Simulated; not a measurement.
# Te3Au: a listed cell, distorted in several ways

How do energy, forces, pressure and gap of Te3Au change under moves of single atoms, random distortions, further strains and shifts, swapped elements? Each case is one self-consistent run.

Computed with an electronic-structure code (DFT PBEsol, scalar-relativistic, plane waves, PAW, unless a step's input says otherwise).

### 1 The starting structure

The structure is tetragonal, space group P4/mmm (No. 123). Conventional cell: a = 3.103 Å, b = 3.103 Å, c = 12.939 Å, α = 90.00°, β = 90.00°, γ = 90.00°. Around Te (site symmetry 4mm) lie 1 Au at 2.62 Å. Around Te (site symmetry 4/mmm) lie 4 Te at 3.10 Å. Au (site symmetry 4/mmm) has 2 Te at 2.62 Å as nearest neighbours.

As a file:

```
Te Au
1.0
     3.10260    0.00000    0.00000
     0.00000    3.10260    0.00000
     0.00000    0.00000   12.93947
Te Au
3 1
Direct
  0.00000 0.00000 0.20249
  0.00000 0.00000 0.50000
  0.00000 0.00000 0.79751
  0.00000 0.00000 0.00000
```

The structure comes from the Materials Project (structure only).

### 2 The listed cell as it stands

The input, input.yaml:

```yaml
crystal:
  lattice:
    - [3.10260094, 0.0, 0.0]
    - [0.0, 3.10260094, 0.0]
    - [0.0, 0.0, 12.93946981]
  atoms:
    - { symbol: Te, position: [0.0, 0.0, 0.20249476] }
    - { symbol: Te, position: [0.0, 0.0, 0.5] }
    - { symbol: Te, position: [0.0, 0.0, 0.79750524] }
    - { symbol: Au, position: [0.0, 0.0, 0.0] }
basis:
  ecutwfc: 420
kpoints:
  mp_grid: { grid: [14, 14, 4] }
hamiltonian:
  xc: pbesol
scf:
  occupations: { method: gaussian, width: 0.1 }
output:
  forces: true
  stress: true
  eigenvalues: true
  populations: true
```

The log of the run (excerpt; [...] marks lines left out):

```text
Warning: RAYON_NUM_THREADS=1 ignored (pool sized by the plan → 1); use --threads N
[...]
Pseudopotentials: kind: paw
Pseudopotential: Te, paw, valence charge 16, recommended cutoff 420 eV (normal), Te.paw
Pseudopotential: Au, paw, valence charge 19, recommended cutoff 420 eV (normal), Au.paw
Functional definition: PBEsol
[...]
Crystal: 4 atoms, lattice volume = 124.557 Å³
Basis set: ecut = 420 eV, 2443 PW (Γ), exchange–correlation on 48×48×180 points (8 copies of the dense FFT grid, shifted against one another)
Bands: 41, of which v1, the nominal top of the filled ones, is band 34 counted from 1 (33 counted from 0)
Symmetry: 16 space group operations
Space group: P4/mmm (ITA 123), of the structure as read, at distance tolerance 5.0e-5 Å
k-points: 108 of 784
[...]
SCF iter   1: F=—  HF=-33711.431957 eV  |F-HF|=—  |Δ(HF+E_count)|=         —  Δρ=3.15e-3  dr2=4.67e-2  ethr=1.77e-3  ⟨swp⟩=7.8  Hψ=19035  notcnv=0  defer=7
[...]
SCF iter   7: F=-33711.426244 eV  HF=-33711.426244 eV  |F-HF|=5.01e-9  |Δ(HF+E_count)|=   1.33e-8  Δρ=2.03e-6  dr2=9.67e-9  ethr=1.49e-10  ⟨swp⟩=5.4  Hψ=15095  notcnv=0
[...]
SCF converged after 7 iterations
Free energy (F): -33711.426244 eV
[...]
E sigma→0 (E₀):  -33711.421049 eV
Entropy (-TS):   -0.010392 eV (-2.598 meV/atom)
Fermi energy:    9.526714 eV
[...]
--- Forces (eV/Å), atoms counted from 1 ---
  atom   1  Te     0.00000000     0.00000000    -0.05957519
  atom   2  Te     0.00000000     0.00000000     0.00000000
  atom   3  Te    -0.00000000     0.00000000     0.05957519
  atom   4  Au    -0.00000000     0.00000000     0.00000000
[...]
--- Stress (GPa, compression-positive) ---
       -1.504939       0.000000       0.000000
        0.000000      -1.504939       0.000000
        0.000000       0.000000      -2.019702
  P = ⅓ Tr σ = -1.6765 GPa (-16.765 kbar)
--- Band table (eV; the first three rows and the last of 108) ---
[...]
--- Löwdin populations: 4 sites ---
  site symbol       q [e]
     0     Te     15.9537
     1     Te     16.0426
     2     Te     15.9537
     3     Au     18.8077
  spilling = 0.003617 (of n_electrons = 67.000000)
```

Wall time 70 s (1 thread of an Arm CPU, shared host); peak memory 0.66 GiB.

By site:

```
atom  Löwdin electrons
 Te1             15.95
 Te2             16.04
 Te3             15.95
 Au4             18.81
```

The Löwdin counts miss 0.24 of the 67 electrons, which the atomic orbitals do not span, so they are no charges.

### 3 Random moves and strain, cell strained

The change: strain xx, yy, zz, yz, xz, xy = -0.4, +2.3, +1.3, -0.1, -0.9, +2.0 %; atoms moved by 0.25 Å root mean square, at most 0.35 Å.

The input, input.yaml:

```yaml
crystal:
  lattice:
    - [3.0896941201, 0.0620520188, -0.0291954748]
    - [0.0620520188, 3.17513975, -0.0044056933]
    - [-0.1217604109, -0.0183740471, 13.1036716819]
  atoms:
    - { symbol: Te, position: [0.0152162656, 0.0074131351, 0.2003115175] }
    - { symbol: Te, position: [0.0674756451, -0.0740958971, 0.4961250344] }
    - { symbol: Te, position: [-0.0399664676, -0.0193192748, 0.7901015363] }
    - { symbol: Au, position: [-0.0427254431, 0.0859988136, 0.0134619117] }
basis:
  ecutwfc: 420
kpoints:
  mp_grid: { grid: [12, 12, 4] }
hamiltonian:
  xc: pbesol
scf:
  occupations: { method: gaussian, width: 0.1 }
output:
  forces: true
  stress: true
  eigenvalues: true
```

The log of the run (excerpt; [...] marks lines left out):

```text
Warning: RAYON_NUM_THREADS=1 ignored (pool sized by the plan → 1); use --threads N
[...]
Pseudopotentials: kind: paw
Pseudopotential: Te, paw, valence charge 16, recommended cutoff 420 eV (normal), Te.paw
Pseudopotential: Au, paw, valence charge 19, recommended cutoff 420 eV (normal), Au.paw
Functional definition: PBEsol
[...]
Crystal: 4 atoms, lattice volume = 128.488 Å³
Basis set: ecut = 420 eV, 2527 PW (Γ), exchange–correlation on 48×48×180 points (8 copies of the dense FFT grid, shifted against one another)
Bands: 41, of which v1, the nominal top of the filled ones, is band 34 counted from 1 (33 counted from 0)
Symmetry: 1 space group operations
Space group: P1 (ITA 1), of the structure as read, at distance tolerance 5.0e-5 Å
k-points: 292 of 576 (time reversal used)
[...]
SCF iter   1: F=—  HF=-33711.005139 eV  |F-HF|=—  |Δ(HF+E_count)|=         —  Δρ=4.49e-3  dr2=2.16e-1  ethr=1.77e-3  ⟨swp⟩=7.8  Hψ=51487  notcnv=0  defer=21
[...]
SCF iter   7: F=-33710.988165 eV  HF=-33710.988165 eV  |F-HF|=9.08e-9  |Δ(HF+E_count)|=   5.09e-8  Δρ=3.69e-6  dr2=3.04e-8  ethr=1.49e-10  ⟨swp⟩=11.3  Hψ=55410  notcnv=0
[...]
SCF converged after 7 iterations
Free energy (F): -33710.988165 eV
[...]
E sigma→0 (E₀):  -33710.982825 eV
Entropy (-TS):   -0.010680 eV (-2.670 meV/atom)
Fermi energy:    8.938090 eV
[...]
--- Forces (eV/Å), atoms counted from 1 ---
  atom   1  Te     0.01100403     0.03766665     1.33619529
  atom   2  Te    -0.02268445     0.01271935     0.00429922
  atom   3  Te    -0.02560998     0.22390317     0.98501140
  atom   4  Au     0.03728965    -0.27429594    -2.32554496
[...]
--- Stress (GPa, compression-positive) ---
       -2.324207      -0.240469       0.273049
       -0.240469      -2.858944      -0.674567
        0.273049      -0.674567      -1.958845
  P = ⅓ Tr σ = -2.3807 GPa (-23.807 kbar)
--- Band table (eV; the first three rows and the last of 292) ---
[...]
```

It took 3.7 min on 1 thread of an Arm CPU, shared host; peak memory 1.2 GiB.

Sizes of the forces (eV/Å): Te1 1.34, Te2 0.03, Te3 1.01, Au4 2.34.

### 4 A distortion of lower symmetry

The change: strain xx, yy, zz, yz, xz, xy = +5.3, +7.5, -2.6, +0.0, +0.0, +3.4 %; atoms moved by 0.10 Å root mean square, at most 0.17 Å.

The input, input.yaml:

```yaml
crystal:
  lattice:
    - [3.267690336, 0.1046817557, 0.0]
    - [0.1046817557, 3.3353890885, 0.0]
    - [0.0, 0.0, 12.6045963313]
  atoms:
    - { symbol: Te, position: [0.0, 0.0, 0.1893435095] }
    - { symbol: Te, position: [0.0, 0.0, 0.5037084906] }
    - { symbol: Te, position: [0.0, 0.0, 0.8002753597] }
    - { symbol: Au, position: [0.0, 0.0, 0.0066726402] }
basis:
  ecutwfc: 420
kpoints:
  mp_grid: { grid: [12, 12, 4] }
hamiltonian:
  xc: pbesol
scf:
  occupations: { method: gaussian, width: 0.1 }
output:
  forces: true
  stress: true
  eigenvalues: true
```

The log of the run (excerpt; [...] marks lines left out):

```text
Warning: RAYON_NUM_THREADS=1 ignored (pool sized by the plan → 1); use --threads N
[...]
Pseudopotentials: kind: paw
Pseudopotential: Te, paw, valence charge 16, recommended cutoff 420 eV (normal), Te.paw
Pseudopotential: Au, paw, valence charge 19, recommended cutoff 420 eV (normal), Au.paw
Functional definition: PBEsol
[...]
Crystal: 4 atoms, lattice volume = 137.240 Å³
Basis set: ecut = 420 eV, 2707 PW (Γ), exchange–correlation on 48×48×180 points (8 copies of the dense FFT grid, shifted against one another)
Bands: 41, of which v1, the nominal top of the filled ones, is band 34 counted from 1 (33 counted from 0)
Symmetry: 2 space group operations
Space group: P2 (ITA 3), of the structure as read, at distance tolerance 5.2e-5 Å
k-points: 222 of 576 (time reversal used)
[...]
SCF iter   1: F=—  HF=-33710.442454 eV  |F-HF|=—  |Δ(HF+E_count)|=         —  Δρ=5.19e-3  dr2=3.06e-1  ethr=1.77e-3  ⟨swp⟩=7.5  Hψ=38801  notcnv=0  defer=20
[...]
SCF iter   7: F=-33710.417148 eV  HF=-33710.417148 eV  |F-HF|=4.35e-8  |Δ(HF+E_count)|=   5.66e-8  Δρ=5.15e-6  dr2=7.48e-8  ethr=1.49e-10  ⟨swp⟩=11.7  Hψ=43004  notcnv=0
[...]
SCF converged after 7 iterations
Free energy (F): -33710.417148 eV
[...]
E sigma→0 (E₀):  -33710.411053 eV
Entropy (-TS):   -0.012191 eV (-3.048 meV/atom)
Fermi energy:    7.881846 eV
[...]
--- Forces (eV/Å), atoms counted from 1 ---
  atom   1  Te     0.00000000     0.00000000     4.56029904
  atom   2  Te     0.00000000     0.00000000    -0.00941071
  atom   3  Te     0.00000000     0.00000000    -0.40044553
  atom   4  Au     0.00000000     0.00000000    -4.15067228
[...]
--- Stress (GPa, compression-positive) ---
       -6.447745      -0.549829       0.000000
       -0.549829      -6.644205       0.000000
        0.000000       0.000000      12.200311
  P = ⅓ Tr σ = -0.2972 GPa (-2.972 kbar)
--- Band table (eV; the first three rows and the last of 222) ---
[...]
```

Run time: 3 min. Hardware: 1 thread of an Arm CPU, shared host; peak memory 1 GiB.

### 5 One element swapped, cell strained: Au → Os, first probe

Against the listed cell: Os takes all sites of Au, and lengths are scaled by 1.009 as a first guess of the size; strain xx, yy, zz, yz, xz, xy = +0.6, +0.6, +0.6, +0.0, +0.0, +0.0 %.

The input, input.yaml:

```yaml
crystal:
  lattice:
    - [3.1493325636, 0.0, 0.0]
    - [0.0, 3.1493325636, 0.0]
    - [0.0, 0.0, 13.1343651394]
  atoms:
    - { symbol: Te, position: [0.0, 0.0, 0.20249476] }
    - { symbol: Te, position: [0.0, 0.0, 0.5] }
    - { symbol: Te, position: [0.0, 0.0, 0.79750524] }
    - { symbol: Os, position: [0.0, 0.0, 0.0] }
basis:
  ecutwfc: 420
kpoints:
  mp_grid: { grid: [6, 6, 2] }
hamiltonian:
  xc: pbesol
scf:
  occupations: { method: gaussian, width: 0.1 }
output:
  forces: true
  stress: true
  eigenvalues: true
```

The log of the run (excerpt; [...] marks lines left out):

```text
Warning: RAYON_NUM_THREADS=1 ignored (pool sized by the plan → 1); use --threads N
[...]
Pseudopotentials: kind: paw
Pseudopotential: Te, paw, valence charge 16, recommended cutoff 420 eV (normal), Te.paw
Pseudopotential: Os, paw, valence charge 16, recommended cutoff 420 eV (normal), Os.paw
Functional definition: PBEsol
[...]
Crystal: 4 atoms, lattice volume = 130.271 Å³
Basis set: ecut = 420 eV, 2547 PW (Γ), exchange–correlation on 48×48×180 points (8 copies of the dense FFT grid, shifted against one another)
Bands: 39, of which v1, the nominal top of the filled ones, is band 32 counted from 1 (31 counted from 0)
Symmetry: 16 space group operations
Space group: P4/mmm (ITA 123), of the structure as read, at distance tolerance 5.1e-5 Å
k-points: 20 of 72
[...]
SCF iter   1: F=—  HF=-31952.129629 eV  |F-HF|=—  |Δ(HF+E_count)|=         —  Δρ=2.59e-2  dr2=8.01e0  ethr=1.77e-3  ⟨swp⟩=7.5  Hψ=3204  notcnv=0
[...]
SCF iter  11: F=-31951.881226 eV  HF=-31951.881226 eV  |F-HF|=3.54e-8  |Δ(HF+E_count)|=   8.83e-9  Δρ=4.15e-6  dr2=4.43e-8  ethr=1.56e-10  ⟨swp⟩=10.7  Hψ=3167  notcnv=0
[...]
SCF converged after 11 iterations
Free energy (F): -31951.881226 eV
[...]
E sigma→0 (E₀):  -31951.857099 eV
Entropy (-TS):   -0.048253 eV (-12.063 meV/atom)
Fermi energy:    8.653755 eV
[...]
--- Forces (eV/Å), atoms counted from 1 ---
  atom   1  Te     0.00000000     0.00000000    -1.16459363
  atom   2  Te     0.00000000     0.00000000     0.00000000
  atom   3  Te    -0.00000000     0.00000000     1.16459363
  atom   4  Os    -0.00000000     0.00000000     0.00000000
[...]
--- Stress (GPa, compression-positive) ---
       -9.859887       0.000000       0.000000
        0.000000      -9.859887      -0.000000
        0.000000      -0.000000      -8.661784
  P = ⅓ Tr σ = -9.4605 GPa (-94.605 kbar)
--- Band table (eV; the first three rows and the last of 20) ---
[...]
```

Wall time 12 s (1 thread of an Arm CPU, shared host); peak memory 0.47 GiB.

### 6 Substitution of an element, cell strained: Au → Os

input.yaml, as its differences from that of step 5:

```diff
@@ -13,3 +13,3 @@
 kpoints:
-  mp_grid: { grid: [6, 6, 2] }
+  mp_grid: { grid: [14, 14, 4] }
 hamiltonian:
```

The log of the run (excerpt; [...] marks lines left out):

```text
Warning: RAYON_NUM_THREADS=1 ignored (pool sized by the plan → 1); use --threads N
[...]
Pseudopotentials: kind: paw
Pseudopotential: Te, paw, valence charge 16, recommended cutoff 420 eV (normal), Te.paw
Pseudopotential: Os, paw, valence charge 16, recommended cutoff 420 eV (normal), Os.paw
Functional definition: PBEsol
[...]
Crystal: 4 atoms, lattice volume = 130.271 Å³
Basis set: ecut = 420 eV, 2547 PW (Γ), exchange–correlation on 48×48×180 points (8 copies of the dense FFT grid, shifted against one another)
Bands: 39, of which v1, the nominal top of the filled ones, is band 32 counted from 1 (31 counted from 0)
Symmetry: 16 space group operations
Space group: P4/mmm (ITA 123), of the structure as read, at distance tolerance 5.1e-5 Å
k-points: 108 of 784
[...]
SCF iter   1: F=—  HF=-31952.287496 eV  |F-HF|=—  |Δ(HF+E_count)|=         —  Δρ=2.06e-2  dr2=5.10e0  ethr=1.77e-3  ⟨swp⟩=7.6  Hψ=17476  notcnv=0
[...]
SCF iter   8: F=-31952.136534 eV  HF=-31952.136534 eV  |F-HF|=7.86e-10  |Δ(HF+E_count)|=   2.30e-8  Δρ=2.02e-6  dr2=3.65e-9  ethr=1.56e-10  ⟨swp⟩=10.6  Hψ=17203  notcnv=0
[...]
SCF converged after 8 iterations
Free energy (F): -31952.136534 eV
[...]
E sigma→0 (E₀):  -31952.124750 eV
Entropy (-TS):   -0.023567 eV (-5.892 meV/atom)
Fermi energy:    8.591428 eV
[...]
--- Forces (eV/Å), atoms counted from 1 ---
  atom   1  Te     0.00000000     0.00000000    -1.14612579
  atom   2  Te     0.00000000     0.00000000     0.00000000
  atom   3  Te    -0.00000000     0.00000000     1.14612579
  atom   4  Os    -0.00000000     0.00000000     0.00000000
[...]
--- Stress (GPa, compression-positive) ---
       -9.895235       0.000000      -0.000000
        0.000000      -9.895235       0.000000
       -0.000000       0.000000      -8.594080
  P = ⅓ Tr σ = -9.4615 GPa (-94.615 kbar)
--- Band table (eV; the first three rows and the last of 108) ---
[...]
```

Wall time 57 s (1 thread of an Arm CPU, shared host); peak memory 0.7 GiB.

### 7 One atom moved

The change: atom 4 (Au) moved by 0.38 Å.

The input, input.yaml:

```yaml
crystal:
  lattice:
    - [3.10260094, 0.0, 0.0]
    - [0.0, 3.10260094, 0.0]
    - [0.0, 0.0, 12.93946981]
  atoms:
    - { symbol: Te, position: [0.0, 0.0, 0.20249476] }
    - { symbol: Te, position: [0.0, 0.0, 0.5] }
    - { symbol: Te, position: [0.0, 0.0, 0.79750524] }
    - { symbol: Au, position: [0.0, 0.0, 0.0289810947] }
basis:
  ecutwfc: 420
kpoints:
  mp_grid: { grid: [12, 12, 4] }
hamiltonian:
  xc: pbesol
scf:
  occupations: { method: gaussian, width: 0.1 }
output:
  forces: true
  stress: true
  eigenvalues: true
```

The log of the run (excerpt; [...] marks lines left out):

```text
Warning: RAYON_NUM_THREADS=1 ignored (pool sized by the plan → 1); use --threads N
[...]
Pseudopotentials: kind: paw
Pseudopotential: Te, paw, valence charge 16, recommended cutoff 420 eV (normal), Te.paw
Pseudopotential: Au, paw, valence charge 19, recommended cutoff 420 eV (normal), Au.paw
Functional definition: PBEsol
[...]
Crystal: 4 atoms, lattice volume = 124.557 Å³
Basis set: ecut = 420 eV, 2443 PW (Γ), exchange–correlation on 48×48×180 points (8 copies of the dense FFT grid, shifted against one another)
Bands: 41, of which v1, the nominal top of the filled ones, is band 34 counted from 1 (33 counted from 0)
Symmetry: 8 space group operations
Space group: P4mm (ITA 99), of the structure as read, at distance tolerance 5.0e-5 Å
k-points: 84 of 576 (time reversal used)
[...]
SCF iter   1: F=—  HF=-33710.337425 eV  |F-HF|=—  |Δ(HF+E_count)|=         —  Δρ=6.17e-3  dr2=6.64e-1  ethr=1.77e-3  ⟨swp⟩=8.0  Hψ=15062  notcnv=0  defer=6
[...]
SCF iter   7: F=-33710.300195 eV  HF=-33710.300195 eV  |F-HF|=2.96e-8  |Δ(HF+E_count)|=   5.94e-8  Δρ=4.29e-6  dr2=4.22e-8  ethr=1.49e-10  ⟨swp⟩=11.8  Hψ=16468  notcnv=0
[...]
SCF converged after 7 iterations
Free energy (F): -33710.300195 eV
[...]
E sigma→0 (E₀):  -33710.294967 eV
Entropy (-TS):   -0.010456 eV (-2.614 meV/atom)
Fermi energy:    9.510763 eV
[...]
--- Forces (eV/Å), atoms counted from 1 ---
  atom   1  Te     0.00000000     0.00000000     6.22799684
  atom   2  Te     0.00000000     0.00000000     0.02620185
  atom   3  Te     0.00000000     0.00000000     0.95902288
  atom   4  Au    -0.00000000    -0.00000000    -7.21344568
[...]
--- Stress (GPa, compression-positive) ---
       -0.505840       0.000000      -0.000000
        0.000000      -0.505840       0.000000
       -0.000000       0.000000      12.236784
  P = ⅓ Tr σ = 3.7417 GPa (37.417 kbar)
--- Band table (eV; the first three rows and the last of 84) ---
[...]
```

It took 60 s on 1 thread of an Arm CPU, shared host; peak memory 0.61 GiB.

Sizes of the forces (eV/Å): Te1 6.23, Te2 0.03, Te3 0.96, Au4 7.21.

### 8 Results

```
step                                                case  energy (meV/atom)  pressure (GPa)  largest force (eV/Å)  gap on the mesh (eV)
                                             listed cell                  0            -1.7                  0.06                  0.00
   3              random moves and strain, cell strained            +109.6*            -2.4                  2.34                  0.00
   4                      a distortion of lower symmetry            +252.5*            -0.3                  4.56                  0.00
   6  substitution of an element, cell strained: Au → Os                n/a            -9.5                  1.15                  0.00
   7                                      one atom moved            +281.5*             3.7                  7.21                  0.00
```

Energies are counted from the listed cell, with the smearing taken to zero; a star marks another k mesh, which can shift energies by itself, so starred rows don't rank against the others. Other atoms or functionals have another zero of energy (n/a). A gap of 0.00 means none on the mesh at this level.

In words: The listed cell carries -1.7 GPa and forces up to 0.06 eV/Å at this level, so it is not this functional's equilibrium. Among the distorted cells of the listed formula and level the largest force, 7.21 eV/Å, acts on Au4 in step 7. The distorted cells of the listed formula and level show no gap on the mesh. The runs treat Au, Os, Te without spin-orbit coupling.
